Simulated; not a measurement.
# LaBi: how the settings move a relaxation

How sensitive is a relaxation of LaBi to its settings? A reference run comes first, then one run with altered input.

The COD entry's cell or inner coordinates are ideal or old and differ from later refinements, so a difference from it is no clean test against experiment.

Computed with an electronic-structure code (reference: DFT, LDA, PAW with the program's default frozen-core files, scalar-relativistic; relaxation of cell and atoms, unless a step's input says otherwise).

### 1 The structure to begin with

Symmetry: Fm-3m, No. 225, cubic system. The conventional cell has a = 6.565 Å, b = 6.565 Å, c = 6.565 Å, α = 90.00°, β = 90.00°, γ = 90.00°. La (site symmetry m-3m) is surrounded by 6 Bi at 3.28 Å. Bi (site symmetry m-3m) is surrounded by 6 La at 3.28 Å.

Coordinates:

```
CELL_PARAMETERS angstrom
0.00000 3.28250 3.28250
3.28250 0.00000 3.28250
3.28250 3.28250 0.00000
ATOMIC_POSITIONS crystal
La 0.00000 0.00000 0.00000
Bi 0.50000 0.50000 0.50000
```

### 2 The reference run

File input.yaml:

```yaml
crystal:
  lattice:
    - [0.0, 3.2825, 3.2825]
    - [3.2825, 0.0, 3.2825]
    - [3.2825, 3.2825, 0.0]
  atoms:
    - { symbol: La, position: [0.0, 0.0, 0.0] }
    - { symbol: Bi, position: [0.5, 0.5, 0.5] }
kpoints:
  mp_grid: { grid: [12, 12, 12] }
scf:
  occupations: { method: fermi_dirac, width: 0.1 }
hamiltonian:
  xc: lda
  pseudopotentials: { kind: paw }
relax:
  f_tol: 0.002
  max_steps: 80
  cell: {}
output:
  forces: true
  stress: true
  write_density: true
  write_potential: true
  elf: true
  volumetric_format: npy
```

The run is started by

```
> dft run input.yaml --threads 1 --pin off --max-ram 2560MiB --backend cpu --events-out ev --progress --plain --runs-dir out
```

Excerpt of the output:

```text
[...]
Basis set: ecut = 420 eV, 1411 PW (Γ)
[...]
k-points: 72 of 1728
[...]
SCF iter   1: F=—  HF=-18164.155881 eV  |F-HF|=—  |Δ(HF+E_count)|=         —  Δρ=3.40e-3  dr2=4.23e-3  ethr=1.77e-3  ⟨swp⟩=4.1  Hψ=5144  notcnv=0
preconditioner: auto → Kerker (q_TF=auto, 2.309 Å⁻¹)  [metal: Δε(μ)=0.031 eV  Ē_g=5.244 eV  σ=0.100 eV  W_gap=0.08  n_scr=14 (ndim 8)  ℏωp=12.5 eV  f_vac=0.000  D(μ)=0.30/eV (n_scr^D=0)]
SCF iter   2: F=—  HF=-18164.155767 eV  |F-HF|=—  |Δ(HF+E_count)|=   1.14e-4  Δρ=1.76e-3  dr2=1.00e-3  ethr=1.63e-5  ⟨swp⟩=2.0  Hψ=3025  notcnv=0
[...]
relax step   1: F+E_penalty+E_count = -18164.15565496 eV  Δ(F+E_penalty+E_count) = +0.000e0 eV  max|allowed force component| = 2.846e-29 eV/Å  Δτ_max = 0.0000 Å  P = -1.548 GPa  Ω = 70.737 Å³  (6 SCF iters, dr2 threshold 1.00e-7 eV, accepted)
[...]
Basis set: ecut = 420 eV, 1363 PW (Γ)
[...]
relax step   2: F+E_penalty+E_count = -18164.16196550 eV  Δ(F+E_penalty+E_count) = -6.311e-3 eV  max|allowed force component| = 2.514e-29 eV/Å  Δτ_max = 0.0000 Å  P = +1.067 GPa  Ω = 67.462 Å³  energy of the carried Pulay correction = +2.713e-4 eV  (6 SCF iter
[...]
relax step   3: F+E_penalty+E_count = -18164.16590295 eV  Δ(F+E_penalty+E_count) = -3.937e-3 eV  max|allowed force component| = 2.353e-29 eV/Å  Δτ_max = 0.0000 Å  P = -0.050 GPa  Ω = 68.761 Å³  energy of the carried Pulay correction = +1.622e-4 eV  (5 SCF iter
[...]
SCF iter   5: F=—  HF=-18164.165744 eV  |F-HF|=—  |Δ(HF+E_count)|=    0.00e0  Δρ=2.04e-7  dr2=3.87e-11  ethr=3.50e-12  ⟨swp⟩=2.0  Hψ=1416  notcnv=0
SCF iter   6: F=-18164.165744 eV  HF=-18164.165744 eV  |F-HF|=3.64e-12  |Δ(HF+E_count)|=    0.00e0  Δρ=3.33e-8  dr2=6.13e-13  ethr=1.00e-12  ⟨swp⟩=6.2  Hψ=6317  notcnv=0
[...]
relax step   4: F+E_penalty+E_count = -18164.16574396 eV  Δ(F+E_penalty+E_count) = +1.590e-4 eV  max|allowed force component| = 3.037e-29 eV/Å  Δτ_max = 0.0000 Å  P = -0.050 GPa  Ω = 68.761 Å³  stress off target by 4.95e-2 GPa  SCF on the basis re-selected at 
[...]
SCF converged after 6 iterations
Free energy (F): -18164.165744 eV
[...]
E sigma→0 (E₀):  -18164.159949 eV
[...]
Fermi energy:    10.392498 eV
[...]
  P = ⅓ Tr σ = -0.0495 GPa (-0.495 kbar)
[...]
--- Relaxed structure (3 steps of the walk, 3 accepted, 1 SCFs on fresh bases) ---
[...]
```

Wall time 30 s (1 thread of Intel Xeon Platinum 8259CL at 2.50GHz (Skylake/Cascade Lake), shared host); peak memory 0.45 GiB.

### 3 Changing settings: occupations.width 0.2, preconditioner kerker

input.yaml: that of step 2 with these lines changed.

```diff
@@ -11,3 +11,4 @@
 scf:
-  occupations: { method: fermi_dirac, width: 0.1 }
+  occupations: { method: fermi_dirac, width: 0.2 }
+  mixing: { preconditioner: kerker }
 hamiltonian:
@@ -22,5 +23 @@
   stress: true
-  write_density: true
-  write_potential: true
-  elf: true
-  volumetric_format: npy
```

The run is started by

```
> dft run input.yaml --threads 1 --pin off --max-ram 2560MiB --backend cpu --events-out ev --progress --plain --runs-dir out
```

Standard output:

```text
band count auto-derived: 19 (N_el = 26.0; filled up to band 13; 17 by the electrons, moments and atoms)
Engine: dft
Pseudopotentials: kind: paw
Pseudopotential: La, paw, valence charge 11, recommended cutoff 420 eV (normal), La.paw
Pseudopotential: Bi, paw, valence charge 15, recommended cutoff 420 eV (normal), Bi.paw
Functional definition: SPW92
  exchange = slater_x
  correlation = pw_c
Crystal: 2 atoms, lattice volume = 70.737 Å³
Basis set: ecut = 420 eV, 1411 PW (Γ)
Bands: 19, of which v1, the nominal top of the filled ones, is band 13 counted from 1 (12 counted from 0)
Symmetry: 48 space group operations
Space group: Fm-3m (ITA 225), of the structure as read, at distance tolerance 4.1e-5 Å
k-points: 72 of 1728
Non-local potential: La, projectors of the file, l = 0: 3, l = 1: 2, l = 2: 2, l = 3: 3
Non-local potential: Bi, projectors of the file, l = 0: 2, l = 1: 2, l = 2: 2, l = 3: 2
PAW form: soft (Blöchl's): semilocal exchange-correlation on the pseudo side does not see the compensation charge
PAW frozen core: La, regenerated for the run's functional, and the local potential with it (the file was generated under x = pbe(κ = 0.804, μ = 0.2195149727645171), c = pbe(β = 0.06672455060314922))
PAW frozen core: Bi, regenerated for the run's functional, and the local potential with it (the file was generated under x = pbe(κ = 0.804, μ = 0.2195149727645171), c = pbe(β = 0.06672455060314922))
PAW one-centre angular grid: La, 590 points (default); XC on 64 Gauss nodes
PAW one-centre angular grid: Bi, 590 points (default); XC on 64 Gauss nodes
Initial density: superposition of atomic densities (neutral atoms: chi_scale 0, normalization atom), corrected by the library's trained network
Initial wavefunctions: pseudopotential atomic-orbital guess
Functional: x = slater, c = lda
SCF iter   1: F=—  HF=-18164.179738 eV  |F-HF|=—  |Δ(HF+E_count)|=         —  Δρ=3.39e-3  dr2=3.37e-3  ethr=1.77e-3  ⟨swp⟩=4.8  Hψ=5187  notcnv=0
SCF iter   2: F=—  HF=-18164.179427 eV  |F-HF|=—  |Δ(HF+E_count)|=   3.11e-4  Δρ=1.74e-3  dr2=8.67e-4  ethr=1.30e-5  ⟨swp⟩=2.2  Hψ=2915  notcnv=0
SCF iter   3: F=—  HF=-18164.179416 eV  |F-HF|=—  |Δ(HF+E_count)|=   1.14e-5  Δρ=2.81e-4  dr2=4.61e-5  ethr=3.33e-6  ⟨swp⟩=3.0  Hψ=2959  notcnv=0
SCF iter   4: F=—  HF=-18164.179415 eV  |F-HF|=—  |Δ(HF+E_count)|=   1.37e-6  Δρ=6.20e-5  dr2=5.35e-6  ethr=1.77e-7  ⟨swp⟩=2.1  Hψ=1730  notcnv=0
SCF iter   5: F=—  HF=-18164.179414 eV  |F-HF|=—  |Δ(HF+E_count)|=   1.07e-6  Δρ=2.56e-5  dr2=8.53e-7  ethr=2.06e-8  ⟨swp⟩=2.0  Hψ=2296  notcnv=0
SCF iter   6: F=-18164.179413 eV  HF=-18164.179413 eV  |F-HF|=1.83e-8  |Δ(HF+E_count)|=   1.64e-7  Δρ=7.43e-6  dr2=5.44e-8  ethr=3.85e-10  ⟨swp⟩=4.0  Hψ=5894  notcnv=0
SCF 1 converged in 6 iterations: F = -18164.179413 eV  dr2 = 5.44e-8
relax step   1: F+E_penalty+E_count = -18164.17941343 eV  Δ(F+E_penalty+E_count) = +0.000e0 eV  max|allowed force component| = 3.287e-29 eV/Å  Δτ_max = 0.0000 Å  P = -1.541 GPa  Ω = 70.737 Å³  (6 SCF iters, dr2 threshold 1.00e-7 eV, accepted)
Crystal: 2 atoms, lattice volume = 67.477 Å³
Basis set: ecut = 420 eV, 1363 PW (Γ)
Initial density: handed on by an earlier stage of this run
Initial wavefunctions: those handed on with the density
iter 1 solved again at ethr=2.20e-5 eV; its pass at ethr=3.10e-3 eV (dr2=5.72e-3 eV) is discarded
SCF iter   1: F=—  HF=-18164.188263 eV  |F-HF|=—  |Δ(HF+E_count)|=         —  Δρ=2.06e-3  dr2=6.71e-3  ethr=2.20e-5  ⟨swp⟩=2.2  Hψ=9596  notcnv=0
SCF iter   2: F=—  HF=-18164.186493 eV  |F-HF|=—  |Δ(HF+E_count)|=   1.77e-3  Δρ=1.14e-3  dr2=1.76e-3  ethr=2.20e-5  ⟨swp⟩=2.0  Hψ=1690  notcnv=0
SCF iter   3: F=—  HF=-18164.185805 eV  |F-HF|=—  |Δ(HF+E_count)|=   6.87e-4  Δρ=2.22e-4  dr2=6.82e-5  ethr=6.78e-6  ⟨swp⟩=2.0  Hψ=1758  notcnv=0
SCF iter   4: F=—  HF=-18164.185780 eV  |F-HF|=—  |Δ(HF+E_count)|=   2.53e-5  Δρ=6.25e-5  dr2=4.81e-6  ethr=2.62e-7  ⟨swp⟩=2.2  Hψ=2040  notcnv=0
SCF iter   5: F=—  HF=-18164.185779 eV  |F-HF|=—  |Δ(HF+E_count)|=   5.56e-7  Δρ=1.77e-5  dr2=4.32e-7  ethr=1.85e-8  ⟨swp⟩=2.2  Hψ=2269  notcnv=0
SCF iter   6: F=-18164.185779 eV  HF=-18164.185779 eV  |F-HF|=6.29e-10  |Δ(HF+E_count)|=   6.78e-8  Δρ=3.22e-6  dr2=4.94e-9  ethr=7.69e-10  ⟨swp⟩=5.0  Hψ=4783  notcnv=0
SCF 2 converged in 6 iterations: F = -18164.185779 eV  dr2 = 4.94e-9
relax step   2: F+E_penalty+E_count = -18164.18577925 eV  Δ(F+E_penalty+E_count) = -6.366e-3 eV  max|allowed force component| = 3.473e-29 eV/Å  Δτ_max = 0.0000 Å  P = +1.051 GPa  Ω = 67.477 Å³  energy of the carried Pulay correction = +2.702e-4 eV  (6 SCF iters, dr2 threshold 2.00e-7 eV, accepted)
Crystal: 2 atoms, lattice volume = 68.762 Å³
iter 1 solved again at ethr=3.76e-6 eV; its pass at ethr=3.10e-3 eV (dr2=9.78e-4 eV) is discarded
SCF iter   1: F=—  HF=-18164.190051 eV  |F-HF|=—  |Δ(HF+E_count)|=         —  Δρ=8.40e-4  dr2=1.17e-3  ethr=3.76e-6  ⟨swp⟩=2.1  Hψ=9726  notcnv=0
SCF iter   2: F=—  HF=-18164.189744 eV  |F-HF|=—  |Δ(HF+E_count)|=   3.07e-4  Δρ=4.70e-4  dr2=3.11e-4  ethr=3.76e-6  ⟨swp⟩=2.0  Hψ=1647  notcnv=0
SCF iter   3: F=—  HF=-18164.189625 eV  |F-HF|=—  |Δ(HF+E_count)|=   1.19e-4  Δρ=8.69e-5  dr2=1.05e-5  ethr=1.20e-6  ⟨swp⟩=2.0  Hψ=1682  notcnv=0
SCF iter   4: F=—  HF=-18164.189612 eV  |F-HF|=—  |Δ(HF+E_count)|=   1.22e-5  Δρ=2.57e-5  dr2=8.47e-7  ethr=4.06e-8  ⟨swp⟩=2.0  Hψ=2294  notcnv=0
SCF iter   5: F=-18164.189612 eV  HF=-18164.189612 eV  |F-HF|=2.03e-8  |Δ(HF+E_count)|=   8.50e-8  Δρ=8.22e-6  dr2=8.98e-8  ethr=7.69e-10  ⟨swp⟩=4.9  Hψ=4855  notcnv=0
SCF 3 converged in 5 iterations: F = -18164.189612 eV  dr2 = 8.98e-8
relax step   3: F+E_penalty+E_count = -18164.18961239 eV  Δ(F+E_penalty+E_count) = -3.833e-3 eV  max|allowed force component| = 1.145e-29 eV/Å  Δτ_max = 0.0000 Å  P = -0.050 GPa  Ω = 68.762 Å³  energy of the carried Pulay correction = +1.622e-4 eV  (5 SCF iters, dr2 threshold 2.00e-7 eV, accepted)
Initial wavefunctions: pseudopotential atomic-orbital guess (no wavefunctions were taken with the density)
iter 1 solved again at ethr=9.23e-8 eV; its pass at ethr=3.10e-3 eV (dr2=2.40e-5 eV) is discarded
SCF iter   1: F=—  HF=-18164.189456 eV  |F-HF|=—  |Δ(HF+E_count)|=         —  Δρ=2.45e-5  dr2=1.52e-7  ethr=9.23e-8  ⟨swp⟩=4.2  Hψ=10573  notcnv=0
SCF iter   2: F=—  HF=-18164.189453 eV  |F-HF|=—  |Δ(HF+E_count)|=   2.64e-6  Δρ=1.34e-5  dr2=6.72e-8  ethr=5.84e-10  ⟨swp⟩=2.6  Hψ=2456  notcnv=0
SCF iter   3: F=—  HF=-18164.189453 eV  |F-HF|=—  |Δ(HF+E_count)|=   6.79e-9  Δρ=2.02e-6  dr2=5.59e-9  ethr=2.58e-10  ⟨swp⟩=2.1  Hψ=1663  notcnv=0
SCF iter   4: F=—  HF=-18164.189453 eV  |F-HF|=—  |Δ(HF+E_count)|=  4.37e-10  Δρ=8.10e-7  dr2=4.55e-10  ethr=2.15e-11  ⟨swp⟩=2.0  Hψ=1978  notcnv=0
SCF iter   5: F=-18164.189453 eV  HF=-18164.189453 eV  |F-HF|=3.64e-12  |Δ(HF+E_count)|=  4.37e-11  Δρ=1.15e-7  dr2=1.24e-11  ethr=1.00e-12  ⟨swp⟩=5.4  Hψ=7675  notcnv=0
SCF 4 converged in 5 iterations: F = -18164.189453 eV  dr2 = 1.24e-11
relax step   4: F+E_penalty+E_count = -18164.18945327 eV  Δ(F+E_penalty+E_count) = +1.591e-4 eV  max|allowed force component| = 3.918e-29 eV/Å  Δτ_max = 0.0000 Å  P = -0.050 GPa  Ω = 68.762 Å³  stress off target by 4.95e-2 GPa  SCF on the basis re-selected at this cell (its energy is not comparable with the rows above)  (5 SCF iters)
basis re-selected at this cell: Δ(F+E_penalty+E_count) = +1.591e-4 eV, ΔP = +0.000 GPa vs the last step (what re-selecting the basis moved, of the pressure what is left beyond the Pulay correction that the steps carried, after the strain that the cell walked since its last selection, with what the two solves' SCF thresholds leave and, on support functions, any second-order correction that the steps lacked; it is no measure of the basis error at this ecutwfc). This SCF's stress stands 4.95e-2 GPa from its target on what of the cell is left free (relax.cell.stress_tol is 5.00e-2 GPa) and its largest allowed force component is 3.92e-29 eV/Å (relax.f_tol is 2.00e-3 eV/Å): within both
SCF converged after 5 iterations
Free energy (F): -18164.189453 eV
Harris-Foulkes:  -18164.189453 eV  (|F-HF|=3.64e-12)
Internal energy: -18164.110667 eV  (E = F + TS)
E sigma→0 (E₀):  -18164.150060 eV
Entropy (-TS):   -0.078786 eV (-39.393 meV/atom)
Fermi energy:    10.432979 eV
--- Per-component energies (eV) ---
  E_band       = -138.890588
  E_kinetic    = 498.098591
  E_local      = -1916.040910  (includes V_loc(G=0)·N_el)
  E_nonlocal   = 660.903392
  E_hartree    = 633.759950
  E_xc         = -288.936826
  E_vxc        = -292.356937  (∫ρ·V_xc dr)
  E_paw        = -15597.828499  (= ΣΔE_a)
  E_vpaw       = -357.014068  (= ΣTr[D̂ρ^β])
  E_aug_tail   = -0.000542  (compensation charges beyond the density's cutoff)
  E_ewald      = -2154.383657
  E_core_change = 0.317832  (= ΣΔE_core)
  E_smearing   = -0.078786  (= −TS)
  E_closure    = -0.000000  (closes the sum)
  Σ components = -18164.189453   (vs F -18164.189453, Δ=0.00e0)
--- Forces (eV/Å), atoms counted from 1 ---
  atom   1  La    -0.00000000     0.00000000     0.00000000
  atom   2  Bi     0.00000000     0.00000000     0.00000000
  max |Σ_I F_I| component: 7.31e-29 eV/Å
--- Stress (GPa, compression-positive) ---
       -0.049530      -0.000000      -0.000000
       -0.000000      -0.049530      -0.000000
       -0.000000      -0.000000      -0.049530
  P = ⅓ Tr σ = -0.0495 GPa (-0.495 kbar)
--- Band table (eV; the first three rows and the last of 72) ---
  k-point 0: bands = ["-22.2516", "-11.2841", "-11.2841", "-11.2258", "-11.2258", "-11.2258", "-5.8387", "-5.8387", "-5.8387", "-0.2609", "10.6022", "10.6022", "10.6022", "11.5849", "11.5849", "11.5849", "12.1080", "12.4573", "12.4573"]
  k-point 1: bands = ["-22.2503", "-11.2856", "-11.2856", "-11.2258", "-11.2254", "-11.2254", "-5.8685", "-5.8357", "-5.8357", "-0.1892", "10.1147", "10.3495", "10.3495", "11.5961", "11.6660", "11.6660", "12.1955", "12.4274", "12.4274"]
  k-point 2: bands = ["-22.2468", "-11.2895", "-11.2895", "-11.2258", "-11.2241", "-11.2241", "-5.9475", "-5.8276", "-5.8276", "0.0087", "9.2175", "9.8505", "9.8505", "11.5884", "11.8421", "11.8421", "12.3244", "12.4170", "12.4170"]
  k-point 71: bands = ["-22.2287", "-11.2956", "-11.2709", "-11.2221", "-11.2221", "-11.2124", "-6.0122", "-6.0122", "-5.9429", "0.4423", "8.5305", "8.9144", "8.9144", "11.9526", "11.9526", "12.3279", "12.3279", "12.4096", "12.4582"]
--- Relaxed structure (3 steps of the walk, 3 accepted, 1 SCFs on fresh bases) ---
  F+E_penalty+E_count = -18164.18945327 eV   max|allowed force component| = 3.918e-29 eV/Å   (the final SCF, on the basis selected at the relaxed cell)
  cell:  # Å, volume = 68.7618 Å³
    - [1.5286116098686774e-34, 3.2516652135441757, 3.2516652135441753]
    - [3.2516652135441753, 1.2483661480594197e-33, 3.2516652135441753]
    - [3.2516652135441753, 3.2516652135441757, 1.706949631020023e-33]
  atoms:
    - { symbol: La, position: [4.889388028441992e-36, -3.667041021346832e-36, -1.344581707816856e-35] }
    - { symbol: Bi, position: [0.5, 0.5, 0.5] }
```

Run time: 24 s. Hardware: 1 thread of Intel Xeon Platinum 8259CL at 2.50GHz (Skylake/Cascade Lake), shared host; peak memory 0.45 GiB.

Changing the smearing and mixing moves the energy by +4.9 meV/atom (σ→0 values). Mixing only sets the path, so the shift comes from the other change. These settings are too coarse to quote as the system's properties.

### 4 Side by side

| run | ending | energy change | pressure (GPa) | gap (eV) | force (eV/Å) | cycles | time |
| --- | --- | --- | --- | --- | --- | --- | --- |
| reference | converged | 0 | 0.0 | 0.00 | 0.00 | 23 | 30 s |
| 1: occupations.width 0.2, preconditioner kerker | converged | +4.9 meV/atom (σ→0) | 0.0 | 0.00 | 0.00 | 22 | 24 s |

Times don't compare one to one where runs were asked for different outputs or read a saved state (see the inputs); cycles may leave out searches for a lower state.

What this shows: Changing the smearing and mixing moves the energy by +4.9 meV/atom (σ→0 values). Mixing only sets the path, so the shift comes from the other change.
